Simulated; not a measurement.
# TaO2: how settings move the results

This session on TaO2 sets out to relax the cell with several choices of k mesh.

Computed with an electronic-structure code (DFT r2SCAN, scalar-relativistic, plane waves, PAW, unless a step's input says otherwise).

1 further run of the same task is left out (set aside as unsound or not needed). Runs told in other sessions of the task aren't counted.

## Step 1: The structure to begin with

It takes space group P4_2/mnm (No. 136, tetragonal). Conventional cell: a = 5.007 Å, b = 5.007 Å, c = 2.876 Å, α = 90.00°, β = 90.00°, γ = 90.00°. Around Ta (site symmetry mmm) lie 6 O at 2.02 to 2.09 Å. O (site symmetry m2m) is surrounded by 3 Ta at 2.02 to 2.09 Å.

Coordinates:

```cif
data_structure
_symmetry_space_group_name_H-M 'P4_2/mnm'
_symmetry_Int_Tables_number 136
_cell_length_a 5.0071
_cell_length_b 5.0071
_cell_length_c 2.8761
_cell_angle_alpha 90.000
_cell_angle_beta 90.000
_cell_angle_gamma 90.000
_cell_volume 72.11
loop_
_atom_site_label
_atom_site_type_symbol
_atom_site_symmetry_multiplicity
_atom_site_Wyckoff_symbol
_atom_site_fract_x
_atom_site_fract_y
_atom_site_fract_z
_atom_site_occupancy
Ta1 Ta 2 b 0.00000 0.00000 0.50000 1
O1 O 4 f 0.71472 0.28528 0.50000 1
```

Source of the structure: the Materials Project (structure only). It is taken as it stands there.

## Step 2: The base input

The input, input.yaml:

```yaml
crystal:
  lattice:
    - [5.007146, 0.0, 0.0]
    - [0.0, 5.007146, 0.0]
    - [0.0, 0.0, 2.876101]
  atoms:
    - { symbol: Ta, position: [0.0, 0.0, 0.5] }
    - { symbol: Ta, position: [0.5, 0.5, 0.0] }
    - { symbol: O, position: [0.714724, 0.285276, 0.5] }
    - { symbol: O, position: [0.285276, 0.714724, 0.5] }
    - { symbol: O, position: [0.214724, 0.214724, 0.0] }
    - { symbol: O, position: [0.785276, 0.785276, 0.0] }
basis:
  ecutwfc: 500
kpoints:
  mp_grid: { grid: [8, 8, 12] }
hamiltonian:
  xc: r2scan
scf:
  occupations: { method: gaussian, width: 0.1 }
output:
  forces: true
  stress: true
  eigenvalues: true
  populations: true
  write_density: true
  write_potential: true
  elf: true
  volumetric_format: npy
```


## Step 3: Relaxation, k mesh: 1×1×1

Edit input.yaml of step 2 so:

```diff
@@ -15,3 +15,3 @@
 kpoints:
-  mp_grid: { grid: [8, 8, 12] }
+  mp_grid: { grid: [1, 1, 1] }
 hamiltonian:
@@ -24,6 +24,6 @@
   eigenvalues: true
-  populations: true
-  write_density: true
-  write_potential: true
-  elf: true
-  volumetric_format: npy
+relax:
+  adjacent_minimum: "off"
+  f_tol: 0.01
+  max_steps: 60
+  cell: { stress_tol: 0.05 }
```

Started as:

```
dft run input.yaml --threads 1 --pin off --max-ram 2560MiB --backend cpu --events-out ev --progress --plain --runs-dir out
```

The log of the run:

```text
Warning: RAYON_NUM_THREADS=1 ignored (pool sized by the plan → 1); use --threads N
Engine: dft, x86_64-unknown-linux-gnu
Pseudopotentials: kind: paw
Pseudopotential: Ta, paw, valence charge 13, recommended cutoff 500 eV (meta_gga), Ta.paw
Pseudopotential: O, paw, valence charge 6, recommended cutoff 500 eV (meta_gga), O.paw
Functional definition: r2SCAN
  parameter k0 = 0.174
  parameter k1 = 0.065
  parameter a1 = 4.9479
  exchange = r2scan_x(k0 = k0, k1 = k1, a1 = a1)
  correlation = r2scan_c
Crystal: 6 atoms, lattice volume = 72.108 Å³
Basis set: ecut = 500 eV, 1815 PW (Γ), exchange–correlation on 160×160×96 points (64 copies of the dense FFT grid, shifted against one another)
Bands: 31, of which v1, the nominal top of the filled ones, is band 25 counted from 1 (24 counted from 0)
Symmetry: 16 space group operations
Space group: P42/mnm (ITA 136), of the structure as read, at distance tolerance 4.2e-5 Å
k-points: 1
Non-local potential: Ta, projectors of the file, l = 0: 3, l = 1: 2, l = 2: 2, l = 3: 1
Non-local potential: O, projectors of the file, l = 0: 2, l = 1: 2, l = 2: 1
PAW form: soft (Blöchl's): semilocal exchange-correlation on the pseudo side does not see the compensation charge
PAW frozen core: Ta, regenerated for the run's functional (the file was generated under x = pbe(κ = 0.804, μ = 0.2195149727645171), c = pbe(β = 0.06672455060314922))
PAW frozen core: O, regenerated for the run's functional (the file was generated under x = pbe(κ = 0.804, μ = 0.2195149727645171), c = pbe(β = 0.06672455060314922))
PAW one-centre angular grid: Ta, 590 points (default); XC on 160 Gauss nodes
PAW one-centre angular grid: O, 302 points (default); XC on 160 Gauss nodes
Initial density: superposition of atomic densities (neutral atoms: chi_scale 0, normalization atom), corrected by the library's trained network
Initial wavefunctions: pseudopotential atomic-orbital guess
Functional: x = r2scan, c = r2scan; τ floored in thin density (d = 2e-4 eV/Å³)
SCF iter   1: F=—  HF=-22163.509175 eV  |F-HF|=—  |Δ(HF+E_count)|=         —  Δρ=6.75e-2  dr2=2.87e0  dr2_τ=8.93e-1  ethr=1.77e-3  ⟨swp⟩=5.0  Hψ=131  notcnv=0
preconditioner: auto → Resta (q_TF=auto, 2.567 Å⁻¹)  ε∞=6.2  [insulator: Δε(μ)=0.384 eV  Ē_g=11.235 eV  σ=0.100 eV  W_gap=0.99  n_scr=22 (ndim 8)  ℏωp=25.5 eV  f_vac=0.046  D(μ)=0.57/eV (n_scr^D=0)  ε∞_Penn≈6.2]
SCF iter   2: F=—  HF=-22163.035034 eV  |F-HF|=—  |Δ(HF+E_count)|=   4.74e-1  Δρ=2.78e-2  dr2=3.40e-1  dr2_τ=7.91e-2  ethr=1.77e-3  ⟨swp⟩=2.0  Hψ=61  notcnv=0  defer=1
preconditioner: auto → LDOS  [insulator: Δε(μ)=0.338 eV  Ē_g=10.544 eV  σ=0.100 eV  W_gap=0.98  n_scr=22 (ndim 8)  ℏωp=25.5 eV  f_vac=0.048  D(μ)=1.30/eV (n_scr^D=8)  ε∞_Penn≈6.8  β→1.0]
SCF iter   3: F=—  HF=-22163.036791 eV  |F-HF|=—  |Δ(HF+E_count)|=   1.76e-3  Δρ=7.28e-3  dr2=2.51e-2  dr2_τ=4.25e-3  ethr=6.80e-4  ⟨swp⟩=2.0  Hψ=57  notcnv=0  defer=1
SCF iter   4: F=—  HF=-22163.042417 eV  |F-HF|=—  |Δ(HF+E_count)|=   5.63e-3  Δρ=1.75e-3  dr2=1.31e-3  dr2_τ=1.66e-4  ethr=5.03e-5  ⟨swp⟩=2.0  Hψ=46  notcnv=0  defer=1
SCF iter   5: F=—  HF=-22163.043230 eV  |F-HF|=—  |Δ(HF+E_count)|=   8.13e-4  Δρ=6.54e-4  dr2=1.01e-4  dr2_τ=1.01e-5  ethr=2.62e-6  ⟨swp⟩=2.0  Hψ=43  notcnv=0  defer=1
SCF iter   6: F=—  HF=-22163.043510 eV  |F-HF|=—  |Δ(HF+E_count)|=   2.81e-4  Δρ=1.40e-4  dr2=3.56e-6  dr2_τ=5.98e-7  ethr=2.02e-7  ⟨swp⟩=2.0  Hψ=50  notcnv=0  defer=1
SCF iter   7: F=—  HF=-22163.043521 eV  |F-HF|=—  |Δ(HF+E_count)|=   1.06e-5  Δρ=2.30e-5  dr2=1.84e-7  dr2_τ=2.04e-8  ethr=7.13e-9  ⟨swp⟩=2.0  Hψ=50  notcnv=0  defer=1
SCF iter   8: F=-22163.043521 eV  HF=-22163.043521 eV  |F-HF|=6.43e-9  |Δ(HF+E_count)|=   2.43e-7  Δρ=3.76e-6  dr2=3.18e-9  dr2_τ=1.89e-9  ethr=2.00e-10  ⟨swp⟩=12.0  Hψ=127  notcnv=0
SCF 1 converged in 8 iterations: F = -22163.043521 eV  dr2 = 3.18e-9
relax step   1: F+E_penalty+E_count = -22163.04352135 eV  Δ(F+E_penalty+E_count) = +0.000e0 eV  max|allowed force component| = 2.804e0 eV/Å  Δτ_max = 0.0000 Å  P = +9.321 GPa  Ω = 72.108 Å³  (8 SCF iters, dr2 threshold 1.00e-7 eV, accepted)
Crystal: 6 atoms, lattice volume = 73.647 Å³
Basis set: ecut = 500 eV, 1863 PW (Γ), exchange–correlation on 160×160×96 points (64 copies of the dense FFT grid, shifted against one another)
Initial density: handed on by an earlier stage of this run
Initial wavefunctions: those handed on with the density
iter 1 solved again at ethr=5.12e-4 eV; its pass at ethr=3.10e-3 eV (dr2=2.56e-1 eV) is discarded
SCF iter   1: F=—  HF=-22164.813867 eV  |F-HF|=—  |Δ(HF+E_count)|=         —  Δρ=2.35e-2  dr2=2.55e-1  dr2_τ=1.39e0  ethr=5.12e-4  ⟨swp⟩=1.0  Hψ=188  notcnv=0
preconditioner: auto → LDOS  [insulator: Δε(μ)=0.178 eV  Ē_g=10.343 eV  σ=0.100 eV  W_gap=0.79  n_scr=22 (ndim 8)  ℏωp=25.2 eV  f_vac=0.051  D(μ)=10.26/eV (n_scr^D=144)  ε∞_Penn≈7.0  β→1.0]
SCF iter   2: F=—  HF=-22164.869222 eV  |F-HF|=—  |Δ(HF+E_count)|=   5.54e-2  Δρ=1.05e-2  dr2=2.63e-2  dr2_τ=6.21e-3  ethr=5.09e-4  ⟨swp⟩=2.0  Hψ=50  notcnv=0
SCF iter   3: F=—  HF=-22164.883204 eV  |F-HF|=—  |Δ(HF+E_count)|=   1.40e-2  Δρ=4.44e-3  dr2=7.18e-3  dr2_τ=3.98e-4  ethr=5.26e-5  ⟨swp⟩=2.0  Hψ=52  notcnv=0
SCF iter   4: F=—  HF=-22164.888966 eV  |F-HF|=—  |Δ(HF+E_count)|=   5.76e-3  Δρ=2.35e-3  dr2=1.61e-3  dr2_τ=2.11e-4  ethr=1.44e-5  ⟨swp⟩=2.0  Hψ=46  notcnv=0
SCF iter   5: F=—  HF=-22164.890740 eV  |F-HF|=—  |Δ(HF+E_count)|=   1.77e-3  Δρ=7.18e-4  dr2=1.79e-4  dr2_τ=1.67e-5  ethr=3.23e-6  ⟨swp⟩=2.0  Hψ=49  notcnv=0
SCF iter   6: F=—  HF=-22164.891124 eV  |F-HF|=—  |Δ(HF+E_count)|=   3.84e-4  Δρ=1.87e-4  dr2=1.04e-5  dr2_τ=1.18e-6  ethr=3.59e-7  ⟨swp⟩=2.0  Hψ=49  notcnv=0
SCF iter   7: F=—  HF=-22164.891158 eV  |F-HF|=—  |Δ(HF+E_count)|=   3.32e-5  Δρ=5.18e-5  dr2=1.03e-6  dr2_τ=8.90e-8  ethr=2.08e-8  ⟨swp⟩=2.0  Hψ=50  notcnv=0
SCF iter   8: F=-22164.891160 eV  HF=-22164.891160 eV  |F-HF|=2.17e-7  |Δ(HF+E_count)|=   2.17e-6  Δρ=1.77e-5  dr2=9.88e-8  dr2_τ=9.96e-9  ethr=1.20e-9  ⟨swp⟩=8.0  Hψ=130  notcnv=0
SCF 2 converged in 8 iterations: F = -22164.891160 eV  dr2 = 9.88e-8
relax step   2: F+E_penalty+E_count = -22164.89116001 eV  Δ(F+E_penalty+E_count) = -1.848e0 eV  max|allowed force component| = 1.890e0 eV/Å  Δτ_max = 0.0855 Å  P = -1.637 GPa  Ω = 73.647 Å³  energy of the carried Pulay correction = -1.025e-3 eV  (8 SCF iters, dr2 threshold 6.00e-7 eV, accepted)
Crystal: 6 atoms, lattice volume = 69.834 Å³
Basis set: ecut = 500 eV, 1811 PW (Γ), exchange–correlation on 160×160×96 points (64 copies of the dense FFT grid, shifted against one another)
iter 1 solved again at ethr=2.36e-3 eV; its pass at ethr=3.10e-3 eV (dr2=1.18e0 eV) is discarded
SCF iter   1: F=—  HF=-22165.989778 eV  |F-HF|=—  |Δ(HF+E_count)|=         —  Δρ=5.58e-2  dr2=1.19e0  dr2_τ=4.80e0  ethr=2.36e-3  ⟨swp⟩=1.0  Hψ=191  notcnv=0
preconditioner: auto → LDOS  [insulator: Δε(μ)=0.334 eV  Ē_g=10.980 eV  σ=0.100 eV  W_gap=0.98  n_scr=18 (ndim 8)  ℏωp=25.9 eV  f_vac=0.021  D(μ)=1.38/eV (n_scr^D=8)  ε∞_Penn≈6.6  β→1.0]
SCF iter   2: F=—  HF=-22165.891494 eV  |F-HF|=—  |Δ(HF+E_count)|=   9.83e-2  Δρ=1.77e-2  dr2=1.38e-1  dr2_τ=4.41e-2  ethr=2.36e-3  ⟨swp⟩=3.0  Hψ=62  notcnv=0
SCF iter   3: F=—  HF=-22165.878375 eV  |F-HF|=—  |Δ(HF+E_count)|=   1.31e-2  Δρ=8.05e-3  dr2=2.70e-2  dr2_τ=5.48e-3  ethr=2.76e-4  ⟨swp⟩=2.0  Hψ=60  notcnv=0
SCF iter   4: F=—  HF=-22165.872766 eV  |F-HF|=—  |Δ(HF+E_count)|=   5.61e-3  Δρ=1.37e-3  dr2=7.42e-4  dr2_τ=8.65e-5  ethr=5.41e-5  ⟨swp⟩=2.0  Hψ=43  notcnv=0
SCF iter   5: F=—  HF=-22165.872920 eV  |F-HF|=—  |Δ(HF+E_count)|=   1.54e-4  Δρ=2.99e-4  dr2=3.18e-5  dr2_τ=4.83e-6  ethr=1.48e-6  ⟨swp⟩=3.0  Hψ=56  notcnv=0
SCF iter   6: F=—  HF=-22165.872936 eV  |F-HF|=—  |Δ(HF+E_count)|=   1.54e-5  Δρ=3.93e-5  dr2=8.06e-7  dr2_τ=8.57e-8  ethr=6.36e-8  ⟨swp⟩=3.0  Hψ=66  notcnv=0
SCF iter   7: F=-22165.872936 eV  HF=-22165.872936 eV  |F-HF|=4.19e-9  |Δ(HF+E_count)|=   5.21e-7  Δρ=6.91e-6  dr2=2.48e-8  dr2_τ=3.61e-9  ethr=1.20e-9  ⟨swp⟩=6.0  Hψ=123  notcnv=0
SCF 3 converged in 7 iterations: F = -22165.872936 eV  dr2 = 2.48e-8
relax step   3: F+E_penalty+E_count = -22165.87293606 eV  Δ(F+E_penalty+E_count) = -9.818e-1 eV  max|allowed force component| = 5.550e-1 eV/Å  Δτ_max = 0.1672 Å  P = +13.331 GPa  Ω = 69.834 Å³  energy of the carried Pulay correction = +1.583e-3 eV  (7 SCF iters, dr2 threshold 6.00e-7 eV, accepted)
[... from here on, the SCF cycles and remarks between the steps are left out ...]
relax step   4: F+E_penalty+E_count = -22166.02651723 eV  Δ(F+E_penalty+E_count) = -1.536e-1 eV  max|allowed force component| = 8.853e-2 eV/Å  Δτ_max = 0.0181 Å  P = +0.092 GPa  Ω = 72.560 Å³  energy of the carried Pulay correction = -3.048e-4 eV  (7 SCF iters, dr2 threshold 6.00e-7 eV, accepted)
relax step   5: F+E_penalty+E_count = -22166.07151071 eV  Δ(F+E_penalty+E_count) = -4.499e-2 eV  max|allowed force component| = 1.211e-1 eV/Å  Δτ_max = 0.0087 Å  P = -1.170 GPa  Ω = 72.411 Å³  energy of the carried Pulay correction = -2.042e-4 eV  (5 SCF iters, dr2 threshold 6.00e-7 eV, accepted)
relax step   6: F+E_penalty+E_count = -22166.17090211 eV  Δ(F+E_penalty+E_count) = -9.939e-2 eV  max|allowed force component| = 6.649e-1 eV/Å  Δτ_max = 0.0022 Å  P = -0.936 GPa  Ω = 70.149 Å³  energy of the carried Pulay correction = +1.359e-3 eV  (7 SCF iters, dr2 threshold 6.00e-7 eV, accepted)
relax step   7: F+E_penalty+E_count = -22166.23253770 eV  Δ(F+E_penalty+E_count) = -6.164e-2 eV  max|allowed force component| = 2.584e-2 eV/Å  Δτ_max = 0.0306 Å  P = -0.035 GPa  Ω = 69.423 Å³  energy of the carried Pulay correction = +1.878e-3 eV  (6 SCF iters, dr2 threshold 6.00e-7 eV, accepted)
relax step   8: F+E_penalty+E_count = -22166.23537209 eV  Δ(F+E_penalty+E_count) = -2.834e-3 eV  max|allowed force component| = 4.989e-2 eV/Å  Δτ_max = 0.0005 Å  P = -1.131 GPa  Ω = 69.546 Å³  energy of the carried Pulay correction = +1.789e-3 eV  (6 SCF iters, dr2 threshold 6.00e-7 eV, accepted)
relax step   9: F+E_penalty+E_count = -22166.23878440 eV  Δ(F+E_penalty+E_count) = -3.412e-3 eV  max|allowed force component| = 1.495e-2 eV/Å  Δτ_max = 0.0046 Å  P = -0.172 GPa  Ω = 69.130 Å³  energy of the carried Pulay correction = +2.091e-3 eV  (5 SCF iters, dr2 threshold 6.00e-7 eV, accepted)
relax step  10: F+E_penalty+E_count = -22166.23886085 eV  Δ(F+E_penalty+E_count) = -7.646e-5 eV  max|allowed force component| = 1.094e-3 eV/Å  Δτ_max = 0.0006 Å  P = -0.004 GPa  Ω = 69.088 Å³  energy of the carried Pulay correction = +2.121e-3 eV  (4 SCF iters, dr2 threshold 8.24e-8 eV, accepted)
relax step  11: F+E_penalty+E_count = -22166.25149975 eV  Δ(F+E_penalty+E_count) = -1.264e-2 eV  max|allowed force component| = 8.600e-5 eV/Å  Δτ_max = 0.0000 Å  P = +0.424 GPa  Ω = 69.088 Å³  stress off target by 1.06e0 GPa  SCF on the basis re-selected at this cell (its energy is not comparable with the rows above)  (7 SCF iters)
relax step  12: F+E_penalty+E_count = -22166.25225695 eV  Δ(F+E_penalty+E_count) = -7.572e-4 eV  max|allowed force component| = 1.156e-3 eV/Å  Δτ_max = 0.0011 Å  P = -0.035 GPa  Ω = 69.099 Å³  energy of the carried Pulay correction = -2.263e-5 eV  (5 SCF iters, dr2 threshold 6.00e-7 eV, accepted)
relax step  13: F+E_penalty+E_count = -22166.25228641 eV  Δ(F+E_penalty+E_count) = -2.946e-5 eV  max|allowed force component| = 7.689e-5 eV/Å  Δτ_max = 0.0002 Å  P = +0.002 GPa  Ω = 69.107 Å³  energy of the carried Pulay correction = -2.530e-5 eV  (5 SCF iters, dr2 threshold 6.42e-8 eV, accepted)
iter 1 solved again at ethr=1.48e-8 eV; its pass at ethr=3.10e-3 eV (dr2=7.42e-6 eV) is discarded
SCF iter   1: F=—  HF=-22166.252498 eV  |F-HF|=—  |Δ(HF+E_count)|=         —  Δρ=8.05e-5  dr2=1.60e-7  dr2_τ=5.31e-7  ethr=1.48e-8  ⟨swp⟩=4.0  Hψ=228  notcnv=0
preconditioner: auto → Resta (q_TF=auto, 2.585 Å⁻¹)  ε∞=6.7  [insulator: Δε(μ)=0.522 eV  Ē_g=10.955 eV  σ=0.100 eV  W_gap=1.00  n_scr=18 (ndim 8)  ℏωp=26.0 eV  f_vac=0.000  D(μ)=0.02/eV (n_scr^D=0)  ε∞_Penn≈6.7]
SCF iter   2: F=—  HF=-22166.252509 eV  |F-HF|=—  |Δ(HF+E_count)|=   1.05e-5  Δρ=4.14e-5  dr2=4.59e-8  dr2_τ=4.33e-7  ethr=3.20e-10  ⟨swp⟩=2.0  Hψ=49  notcnv=0
SCF iter   3: F=—  HF=-22166.252512 eV  |F-HF|=—  |Δ(HF+E_count)|=   3.72e-6  Δρ=3.21e-6  dr2=4.77e-9  dr2_τ=1.34e-9  ethr=9.19e-11  ⟨swp⟩=2.0  Hψ=49  notcnv=0
SCF iter   4: F=—  HF=-22166.252512 eV  |F-HF|=—  |Δ(HF+E_count)|=   1.36e-9  Δρ=1.10e-6  dr2=3.28e-10  dr2_τ=1.98e-10  ethr=9.54e-12  ⟨swp⟩=2.0  Hψ=48  notcnv=0
SCF iter   5: F=-22166.252512 eV  HF=-22166.252512 eV  |F-HF|=7.28e-12  |Δ(HF+E_count)|=   1.38e-9  Δρ=2.57e-7  dr2=3.38e-11  dr2_τ=6.89e-12  ethr=1.00e-12  ⟨swp⟩=5.0  Hψ=117  notcnv=0
SCF 14 converged in 5 iterations: F = -22166.252512 eV  dr2 = 3.38e-11
relax step  14: F+E_penalty+E_count = -22166.25251228 eV  Δ(F+E_penalty+E_count) = -2.259e-4 eV  max|allowed force component| = 1.082e-4 eV/Å  Δτ_max = 0.0000 Å  P = +0.000 GPa  Ω = 69.107 Å³  stress off target by 1.37e-3 GPa  SCF on the basis re-selected at this cell (its energy is not comparable with the rows above)  (5 SCF iters)
basis re-selected at this cell: Δ(F+E_penalty+E_count) = -2.259e-4 eV, ΔP = -0.002 GPa vs the last step (what re-selecting the basis moved, of the pressure what is left beyond the Pulay correction that the steps carried, after the strain that the cell walked since its last selection, with what the two solves' SCF thresholds leave and, on support functions, any second-order correction that the steps lacked; it is no measure of the basis error at this ecutwfc). This SCF's stress stands 1.37e-3 GPa from its target on what of the cell is left free (relax.cell.stress_tol is 5.00e-2 GPa) and its largest allowed force component is 1.08e-4 eV/Å (relax.f_tol is 1.00e-2 eV/Å): within both
SCF converged after 5 iterations
Free energy (F): -22166.252512 eV
Harris-Foulkes:  -22166.252512 eV  (|F-HF|=7.28e-12)
Internal energy: -22166.252387 eV  (E = F + TS)
E sigma→0 (E₀):  -22166.252450 eV
Entropy (-TS):   -0.000125 eV (-0.021 meV/atom)
Fermi energy:    14.104036 eV
--- Per-component energies (eV) ---
  E_band       = -353.797941
  E_kinetic    = 1444.521898
  E_local      = -2697.750908  (includes V_loc(G=0)·N_el)
  E_nonlocal   = 217.237645
  E_hartree    = 944.522181
  E_xc         = -701.991334
  E_vxc        = -864.632804  (∫ρ·V_xc dr)
  E_paw        = -17487.569773  (= ΣΔE_a)
  E_vpaw       = -390.782186  (= ΣTr[D̂ρ^β])
  E_aug_tail   = 0.004237  (compensation charges beyond the density's cutoff)
  E_vtau       = 48.559955  (kinetic-family band-sum trace: ∫τ·v_τ [+ j·A + Jᵃ·Aᵃ] dr)
  E_ewald      = -3883.586008
  E_core_change = -1.640324  (= ΣΔE_core)
  E_smearing   = -0.000125  (= −TS)
  E_closure    = 0.000000  (closes the sum)
  Σ components = -22166.252512   (vs F -22166.252512, Δ=0.00e0)
--- Forces (eV/Å), atoms counted from 1 ---
  atom   1  Ta    -0.00000000     0.00000000     0.00000000
  atom   2  Ta    -0.00000000     0.00000000     0.00000000
  atom   3  O      0.00010818    -0.00010818     0.00000000
  atom   4  O     -0.00010818     0.00010818     0.00000000
  atom   5  O      0.00010818     0.00010818     0.00000000
  atom   6  O     -0.00010818    -0.00010818     0.00000000
  max |Σ_I F_I| component: 6.78e-20 eV/Å
--- Stress (GPa, compression-positive) ---
        0.001329       0.000000       0.000000
        0.000000       0.001329       0.000000
        0.000000       0.000000      -0.001369
  P = ⅓ Tr σ = 0.0004 GPa (0.004 kbar)
--- Band table (eV) ---
  k-point 0: bands = ["-58.2078", "-58.1973", "-24.2822", "-24.2822", "-24.0114", "-23.9408", "-23.6740", "-23.6740", "-8.2774", "-7.4107", "-5.8580", "-5.8580", "4.5289", "4.7553", "6.0545", "6.3675", "6.3675", "8.4653", "9.0438", "9.0438", "9.9553", "10.7330", "10.7330", "10.8836", "13.8431", "14.3649", "14.6763", "14.6763", "15.0224", "17.9788", "18.4378"]
--- Relaxed structure (12 steps of the walk, 12 accepted, 2 SCFs on fresh bases) ---
  F+E_penalty+E_count = -22166.25251228 eV   max|allowed force component| = 1.082e-4 eV/Å   (the final SCF, on the basis selected at the relaxed cell)
  cell:  # Å, volume = 69.1068 Å³
    - [4.507876664370484, 1.1729177604086566e-33, 0.0]
    - [1.1729177604086566e-33, 4.507876664370484, 0.0]
    - [0.0, 0.0, 3.4007648591449504]
  atoms:
    - { symbol: Ta, position: [-1.0104778527060486e-19, 1.4435397895800814e-19, 0.5000000000000001] }
    - { symbol: Ta, position: [0.5, 0.5, 0.0] }
    - { symbol: O, position: [0.6851485324612205, 0.31485146753877946, 0.5000000000000001] }
    - { symbol: O, position: [0.31485146753877946, 0.6851485324612205, 0.5000000000000001] }
    - { symbol: O, position: [0.18514853246122046, 0.18514853246122046, 0.0] }
    - { symbol: O, position: [0.8148514675387795, 0.8148514675387795, 0.0] }
```

It took 57 s on 1 thread of Intel Xeon at 2.50GHz (Skylake/Cascade Lake), shared host; peak memory 0.49 GiB.

Relaxation path:

| step | energy from step 1 (eV/cell) | largest force component (eV/Å) | pressure (GPa) | volume (Å³) |
| --- | --- | --- | --- | --- |
| 1 | 0.0000 | 2.8041 | 9.32 | 72.11 |
| 2 | -1.8476 | 1.8900 | -1.64 | 73.65 |
| 3 | -2.8294 | 0.5550 | 13.33 | 69.83 |
| 4 | -2.9830 | 0.0885 | 0.09 | 72.56 |
| 5 | -3.0280 | 0.1211 | -1.17 | 72.41 |
| 6 | -3.1274 | 0.6649 | -0.94 | 70.15 |
| 7 | -3.1890 | 0.0258 | -0.03 | 69.42 |
| 8 | -3.1919 | 0.0499 | -1.13 | 69.55 |
| 9 | -3.1953 | 0.0149 | -0.17 | 69.13 |
| 10 | -3.1953 | 0.0011 | 0.00 | 69.09 |
| 11 | -3.2080 | 0.0001 | 0.42 | 69.09 |
| 12 | -3.2087 | 0.0012 | -0.04 | 69.10 |
| 13 | -3.2088 | 0.0001 | 0.00 | 69.11 |
| 14 | -3.2090 | 0.0001 | 0.00 | 69.11 |

Step 1 is the start. Steps 11, 14 each repeat the geometry before them on a plane-wave basis chosen anew, so the energy can jump there without any move.

|  | before | after | change |
| --- | --- | --- | --- |
| a (Å) | 5.007 | 4.508 | -10.0 % |
| b (Å) | 5.007 | 4.508 | -10.0 % |
| c (Å) | 2.876 | 3.401 | +18.2 % |
| volume (Å³/atom) | 12.02 | 11.52 | -4.2 % |
| shortest distance (Å) | 2.020 | 2.007 | -0.6 % |
| space group (0.01 Å) | P4_2/mnm | P4_2/mnm | same |

Forces and stress were held to the start's 16 operations: a distortion of lower symmetry was not tested.

Read-out: -3694.3754 eV/atom at zero smearing, volume 11.52 Å³/atom and a gap of 0.52 eV on the mesh.

## Step 4: Relaxation, k mesh: 2×2×2

Edit input.yaml of step 3 so:

```diff
@@ -15,3 +15,3 @@
 kpoints:
-  mp_grid: { grid: [1, 1, 1] }
+  mp_grid: { grid: [2, 2, 2] }
 hamiltonian:
```

Started as:

```
dft run input.yaml --threads 1 --pin off --max-ram 2560MiB --backend cpu --events-out ev --progress --plain --runs-dir out
```

The log of the run, cut to the lines that bear on the results:

```text
[...]
relax step   6: F+E_penalty+E_count = -22170.42193635 eV  Δ(F+E_penalty+E_count) = +1.965e-3 eV  max|allowed force component| = 1.813e-4 eV/Å  Δτ_max = 0.0000 Å  P = +0.024 GPa  Ω = 69.290 Å³  stress off target by 3.15e-2 GPa  SCF on the basis re-selected at this cell (its energy is not [...]
SCF converged after 6 iterations
Free energy (F): -22170.421936 eV
[...]
E sigma→0 (E₀):  -22170.421936 eV
[...]
    - [2.3530757539062555e-34, 5.017892892032601, 0.0]
    - [0.0, 0.0, 2.7518759898255674]
  atoms:
    - { symbol: Ta, position: [1.7322477474960826e-19, -1.4435397895800754e-20, 0.5] }
    - { symbol: Ta, position: [0.5, 0.5, 0.0] }
    - { symbol: O, position: [0.7201007278881596, 0.2798992721118405, 0.5] }
    - { symbol: O, position: [0.2798992721118405, 0.7201007278881596, 0.5] }
    - { symbol: O, position: [0.2201007278881595, 0.2201007278881595, 0.0] }
    - { symbol: O, position: [0.7798992721118404, 0.7798992721118404, 0.0] }
```

Wall time 35 s (1 thread of Intel Xeon at 2.50GHz (Skylake/Cascade Lake), shared host); peak memory 0.52 GiB.

Read-out: -3695.0703 eV/atom at zero smearing, volume 11.55 Å³/atom and no gap on the mesh.

(Part 1 of 4 ends here.)
